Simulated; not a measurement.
**InSb: a In vacancy**

What does a In vacancy do to the electrons of InSb? The defect is relaxed in a supercell and its densities are compared with the perfect crystal's.

Program: an electronic-structure code. Level of theory: DFT PBE, scalar-relativistic, plane waves, PAW. These are calculated values, not measurements.

### 1 The starting structure

It takes space group Cmc2_1 (No. 36, orthorhombic). The conventional cell has a = 4.625 Å, b = 8.005 Å, c = 7.616 Å, α = 90.00°, β = 90.00°, γ = 90.00°. In (site symmetry m) has 4 Sb at 2.84 to 2.85 Å as nearest neighbours. Around Sb (site symmetry m) lie 4 In at 2.84 to 2.85 Å.

As a file:

```cif
data_structure
_symmetry_space_group_name_H-M 'P 1'
_symmetry_Int_Tables_number 1
_cell_length_a 11.0495
_cell_length_b 11.0495
_cell_length_c 15.8282
_cell_angle_alpha 109.370
_cell_angle_beta 109.370
_cell_angle_gamma 92.853
_cell_volume 1691.96
loop_
_atom_site_label
_atom_site_type_symbol
_atom_site_fract_x
_atom_site_fract_y
_atom_site_fract_z
_atom_site_occupancy
In1 In 0.07813 0.41002 0.00000 1
In2 In 0.57813 0.91002 0.00000 1
In3 In 0.41147 0.24335 0.16667 1
In4 In 0.91147 0.74335 0.16667 1
In5 In 0.74480 0.07668 0.33333 1
In6 In 0.24480 0.57668 0.33333 1
In7 In 0.07813 0.91002 0.50000 1
In8 In 0.57813 0.41002 0.50000 1
In9 In 0.41147 0.74335 0.66667 1
In10 In 0.91147 0.24335 0.66667 1
In11 In 0.74480 0.57668 0.83333 1
In12 In 0.24480 0.07668 0.83333 1
In13 In 0.66002 0.32813 0.00000 1
In14 In 0.16001 0.82813 0.00000 1
In15 In 0.99335 0.16147 0.16667 1
In16 In 0.49335 0.66147 0.16667 1
In17 In 0.32668 0.99480 0.33333 1
In18 In 0.82668 0.49480 0.33333 1
In19 In 0.66002 0.82813 0.50000 1
In20 In 0.16001 0.32813 0.50000 1
In21 In 0.99335 0.66147 0.66667 1
In22 In 0.49335 0.16147 0.66667 1
In23 In 0.32668 0.49480 0.83333 1
In24 In 0.82668 0.99480 0.83333 1
Sb1 Sb 0.76368 0.09817 0.00000 1
Sb2 Sb 0.26368 0.59818 0.00000 1
Sb3 Sb 0.09701 0.93151 0.16667 1
Sb4 Sb 0.59701 0.43151 0.16667 1
Sb5 Sb 0.43034 0.76484 0.33333 1
Sb6 Sb 0.93034 0.26484 0.33333 1
Sb7 Sb 0.76368 0.59818 0.50000 1
Sb8 Sb 0.26368 0.09817 0.50000 1
Sb9 Sb 0.09701 0.43151 0.66667 1
Sb10 Sb 0.59701 0.93151 0.66667 1
Sb11 Sb 0.43034 0.26484 0.83333 1
Sb12 Sb 0.93034 0.76484 0.83333 1
Sb13 Sb 0.34818 0.01368 0.00000 1
Sb14 Sb 0.84818 0.51368 0.00000 1
Sb15 Sb 0.68151 0.84701 0.16667 1
Sb16 Sb 0.18151 0.34701 0.16667 1
Sb17 Sb 0.01484 0.68034 0.33333 1
Sb18 Sb 0.51484 0.18034 0.33333 1
Sb19 Sb 0.34818 0.51368 0.50000 1
Sb20 Sb 0.84818 0.01368 0.50000 1
Sb21 Sb 0.68151 0.34701 0.66667 1
Sb22 Sb 0.18151 0.84701 0.66667 1
Sb23 Sb 0.01484 0.18034 0.83333 1
Sb24 Sb 0.51484 0.68034 0.83333 1
```

The runs take a perfect supercell of 48 atoms; the defect goes to fractional position (0.078, 0.410, 0.000).

### 2 The perfect supercell

The input, input.yaml:

```yaml
crystal:
  lattice:
    - [0.0, 8.005246, 7.616298]
    - [0.0, -8.005246, 7.616298]
    - [13.875285, 0.0, -7.616298]
  atoms:
    - { symbol: In, position: [0.078134, 0.410015, 0.0] }
    - { symbol: In, position: [0.578134, 0.910015, 0.0] }
    - { symbol: In, position: [0.411467, 0.243348, 0.166667] }
    - { symbol: In, position: [0.911467, 0.743348, 0.166667] }
    - { symbol: In, position: [0.744801, 0.076682, 0.333333] }
    - { symbol: In, position: [0.244801, 0.576682, 0.333333] }
    - { symbol: In, position: [0.078134, 0.910015, 0.5] }
    - { symbol: In, position: [0.578134, 0.410015, 0.5] }
    - { symbol: In, position: [0.411467, 0.743348, 0.666667] }
    - { symbol: In, position: [0.911467, 0.243348, 0.666667] }
    - { symbol: In, position: [0.744801, 0.576682, 0.833333] }
    - { symbol: In, position: [0.244801, 0.076682, 0.833333] }
    - { symbol: In, position: [0.660015, 0.328134, 0.0] }
    - { symbol: In, position: [0.160015, 0.828134, 0.0] }
    - { symbol: In, position: [0.993348, 0.161467, 0.166667] }
    - { symbol: In, position: [0.493348, 0.661467, 0.166667] }
    - { symbol: In, position: [0.326682, 0.994801, 0.333333] }
    - { symbol: In, position: [0.826682, 0.494801, 0.333333] }
    - { symbol: In, position: [0.660015, 0.828134, 0.5] }
    - { symbol: In, position: [0.160015, 0.328134, 0.5] }
    - { symbol: In, position: [0.993348, 0.661467, 0.666667] }
    - { symbol: In, position: [0.493348, 0.161467, 0.666667] }
    - { symbol: In, position: [0.326682, 0.494801, 0.833333] }
    - { symbol: In, position: [0.826682, 0.994801, 0.833333] }
    - { symbol: Sb, position: [0.763676, 0.098175, 0.0] }
    - { symbol: Sb, position: [0.263676, 0.598175, 0.0] }
    - { symbol: Sb, position: [0.097009, 0.931508, 0.166667] }
    - { symbol: Sb, position: [0.597009, 0.431508, 0.166667] }
    - { symbol: Sb, position: [0.430343, 0.764842, 0.333333] }
    - { symbol: Sb, position: [0.930343, 0.264842, 0.333333] }
    - { symbol: Sb, position: [0.763676, 0.598175, 0.5] }
    - { symbol: Sb, position: [0.263676, 0.098175, 0.5] }
    - { symbol: Sb, position: [0.097009, 0.431508, 0.666667] }
    - { symbol: Sb, position: [0.597009, 0.931508, 0.666667] }
    - { symbol: Sb, position: [0.430343, 0.264842, 0.833333] }
    - { symbol: Sb, position: [0.930343, 0.764842, 0.833333] }
    - { symbol: Sb, position: [0.348175, 0.013676, 0.0] }
    - { symbol: Sb, position: [0.848175, 0.513676, 0.0] }
    - { symbol: Sb, position: [0.681508, 0.847009, 0.166667] }
    - { symbol: Sb, position: [0.181508, 0.347009, 0.166667] }
    - { symbol: Sb, position: [0.014842, 0.680343, 0.333333] }
    - { symbol: Sb, position: [0.514842, 0.180343, 0.333333] }
    - { symbol: Sb, position: [0.348175, 0.513676, 0.5] }
    - { symbol: Sb, position: [0.848175, 0.013676, 0.5] }
    - { symbol: Sb, position: [0.681508, 0.347009, 0.666667] }
    - { symbol: Sb, position: [0.181508, 0.847009, 0.666667] }
    - { symbol: Sb, position: [0.014842, 0.180343, 0.833333] }
    - { symbol: Sb, position: [0.514842, 0.680343, 0.833333] }
basis:
  ecutwfc: 420
  fft_grid_basis: typed
kpoints:
  mp_grid: { grid: [1, 1, 1] }
hamiltonian:
  xc: pbe
  pseudopotentials: { kind: paw }
scf:
  occupations: { method: gaussian, width: 0.05 }
output:
  forces: true
  stress: false
  eigenvalues: true
  bader: false
  write_density: true
  volumetric_format: npy
```

Started as:

```console
$ dft run input.yaml --threads 8 --pin off --max-ram 16384MiB --backend cpu --events-out ev --progress --plain --runs-dir out
```

The log of the run (excerpt; [...] marks lines left out):

```text
Warning: the atoms were moved onto the symmetric positions of the space group found under crystal.symmetry.tolerance 1.0e-5 (fractional; no operation is sought that the atoms, as they stand in a round, miss by more than twice it, and no atom is moved by as much as it), and the run uses [...]
Warning: RAYON_NUM_THREADS=8 ignored (pool sized by the plan → 8); use --threads N
[...]
Pseudopotentials: kind: paw
Pseudopotential: In, paw, valence charge 13, recommended cutoff 420 eV (normal), In.paw
Pseudopotential: Sb, paw, valence charge 15, recommended cutoff 420 eV (normal), Sb.paw
Functional definition: PBE
[...]
Crystal: 48 atoms, lattice volume = 1691.962 Å³
Basis set: ecut = 420 eV, 33113 PW (Γ), exchange–correlation on 150×150×216 points (8 copies of the dense FFT grid, shifted against one another)
[...]
SCF iter   8: F=-289980.708218 eV  HF=-289980.708218 eV  |F-HF|=3.19e-8  |Δ(HF+E_count)|=   4.17e-8  Δρ=1.45e-6  dr2=2.77e-8  ethr=1.49e-11  ⟨swp⟩=13.0  Hψ=2220  notcnv=0
[...]
SCF converged after 8 iterations
Free energy (F): -289980.708218 eV
[...]
E sigma→0 (E₀):  -289980.681215 eV
Entropy (-TS):   -0.054007 eV (-1.125 meV/atom)
Fermi energy:    6.980323 eV
[...]
--- Forces (eV/Å), atoms counted from 1 ---
  atom   1  In    -0.00000000    -0.08035604     0.08887788
  atom   2  In    -0.00000000    -0.08035604     0.08887788
  atom   3  In    -0.00000000    -0.08035604     0.08887788
  atom   4  In    -0.00000000    -0.08035604     0.08887788
  atom   5  In    -0.00000000    -0.08035604     0.08887788
  atom   6  In    -0.00000000    -0.08035604     0.08887788
  atom   7  In    -0.00000000    -0.08035604     0.08887788
  atom   8  In    -0.00000000    -0.08035604     0.08887788
[...]
--- Band table (eV) ---
[...]
```

Wall time 7 s (8 threads of Intel Xeon Platinum 8488C (Sapphire Rapids), shared host); peak memory 2.3 GiB.

[end of part 1 of 4]
